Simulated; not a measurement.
Geometry optimisation, DFT PBE, scalar-relativistic, plane waves, PAW.

Input file:

```yaml
crystal:
  lattice:
    - [6.6119, 0.0, 0.0]
    - [0.0, 6.6119, 0.0]
    - [0.0, 0.0, 5.983]
  atoms:
    - { symbol: Zr, position: [0.0, 0.5, 0.25] }
    - { symbol: Zr, position: [0.0, 0.0, 0.0] }
    - { symbol: Si, position: [0.5, 0.0, 0.25] }
    - { symbol: Si, position: [0.0, 0.0, 0.5] }
    - { symbol: O, position: [0.5, 0.3158, 0.8203] }
    - { symbol: O, position: [0.6842, 0.0, 0.0703] }
    - { symbol: O, position: [0.0, 0.1842, 0.3203] }
    - { symbol: O, position: [0.3158, 0.0, 0.0703] }
    - { symbol: O, position: [0.5, 0.1842, 0.4297] }
    - { symbol: O, position: [0.1842, 0.0, 0.6797] }
    - { symbol: O, position: [0.5, 0.8158, 0.4297] }
    - { symbol: O, position: [0.3158, 0.5, 0.1797] }
    - { symbol: Zr, position: [0.5, 0.0, 0.75] }
    - { symbol: Zr, position: [0.5, 0.5, 0.5] }
    - { symbol: Si, position: [0.0, 0.5, 0.75] }
    - { symbol: Si, position: [0.5, 0.5, 0.0] }
    - { symbol: O, position: [0.0, 0.8158, 0.3203] }
    - { symbol: O, position: [0.1842, 0.5, 0.5703] }
    - { symbol: O, position: [0.5, 0.6842, 0.8203] }
    - { symbol: O, position: [0.8158, 0.5, 0.5703] }
    - { symbol: O, position: [0.0, 0.6842, 0.9297] }
    - { symbol: O, position: [0.6842, 0.5, 0.1797] }
    - { symbol: O, position: [0.0, 0.3158, 0.9297] }
    - { symbol: O, position: [0.8158, 0.0, 0.6797] }
    - { symbol: C, position: [0.2662199, 0.58377666, 0.86008526], spin: 1.0 }
magnetization:
  spin_polarized: true
basis:
  ecutwfc: 420.0
kpoints:
  mp_grid: { grid: [2, 2, 2] }
hamiltonian:
  xc: pbe
  pseudopotentials: { kind: paw, paw: { folder: soft_1 } }
scf:
  occupations: { method: gaussian, width: 0.05 }
  lower_state_search: "off"
relax:
  f_tol: 0.03
  max_steps: 60
  adjacent_minimum: "off"
```

Launched with:

```bash
$ dft run input.yaml --threads 4 --pin off --max-ram 10240MiB --backend cpu --events-out ev --progress --plain --runs-dir out
```

**Question.** Where does it end, and by what steps?

**Answer.** The run converged. Limits of this set-up: coarse k mesh, a small cell, in which the defect meets its images, a typed lattice constant that wasn't relaxed here. After 20 steps the energy has fallen by 5.387 eV; C25 moved furthest, 1.43 Å. Parted: Si15–C25 (1.96 → 3.37 Å), Si16–O19 (1.62 → 2.40 Å).

| step | energy less start (eV) | largest force component (eV/Å) | accepted |
| --- | --- | --- | --- |
| 0 | 0.0000 | 4.261 | yes |
| 1 | -1.5352 | 2.414 | yes |
| 2 | -2.4600 | 1.452 | yes |
| 3 | -3.0294 | 0.992 | yes |
| 4 | -3.2257 | 1.704 | yes |
| 5 | -3.7304 | 2.508 | yes |
| 6 | -4.4894 | 1.109 | yes |
| 7 | -4.8494 | 1.674 | yes |
| 8 | -5.0117 | 0.574 | yes |
| 9 | -5.1116 | 0.543 | yes |
| 10 | -5.2309 | 1.382 | yes |
| 11 | -5.3053 | 1.966 | yes |
| 12 | -5.3283 | 0.742 | yes |
| 13 | -5.3135 | 0.880 | no |
| 14 | -5.3789 | 0.197 | yes |
| 15 | -5.3476 | 0.423 | no |
| 16 | -5.3853 | 0.127 | yes |
| 17 | -5.3860 | 0.045 | yes |
| 18 | -5.3863 | 0.035 | yes |
| 19 | -5.3866 | 0.038 | yes |
| 20 | -5.3868 | 0.014 | yes |

```xyz
25
Lattice="6.6119 0.0000 0.0000 0.0000 6.6119 0.0000 0.0000 0.0000 5.9830" Properties=species:S:1:pos:R:3
Zr -0.104 3.285 1.489
Zr -0.081 0.024 -0.012
Si 3.181 -0.060 1.468
Si -0.075 0.009 2.984
O 3.294 2.086 4.854
O 4.423 -0.030 0.412
O -0.128 1.203 1.886
O 1.953 0.254 0.455
O 3.307 1.124 2.586
O 1.156 0.037 4.045
O 3.096 5.248 2.417
O 1.928 2.926 1.242
Zr 3.231 0.018 4.482
Zr 3.294 3.181 2.956
Si -0.036 3.313 4.494
Si 3.086 3.032 0.144
O -0.077 5.367 1.933
O 1.284 3.384 3.561
O 3.983 4.632 4.583
O 5.437 3.183 3.330
O -0.087 4.532 5.582
O 4.402 3.151 1.085
O -0.101 2.107 5.576
O 5.353 0.094 4.082
C 2.936 4.656 5.328
```

Whether the end is a true minimum wasn't checked by a vibrational analysis.

Run time: 3.6 min on 4 threads of Arm Neoverse V1, on a shared host, peak memory 1.1 GiB.
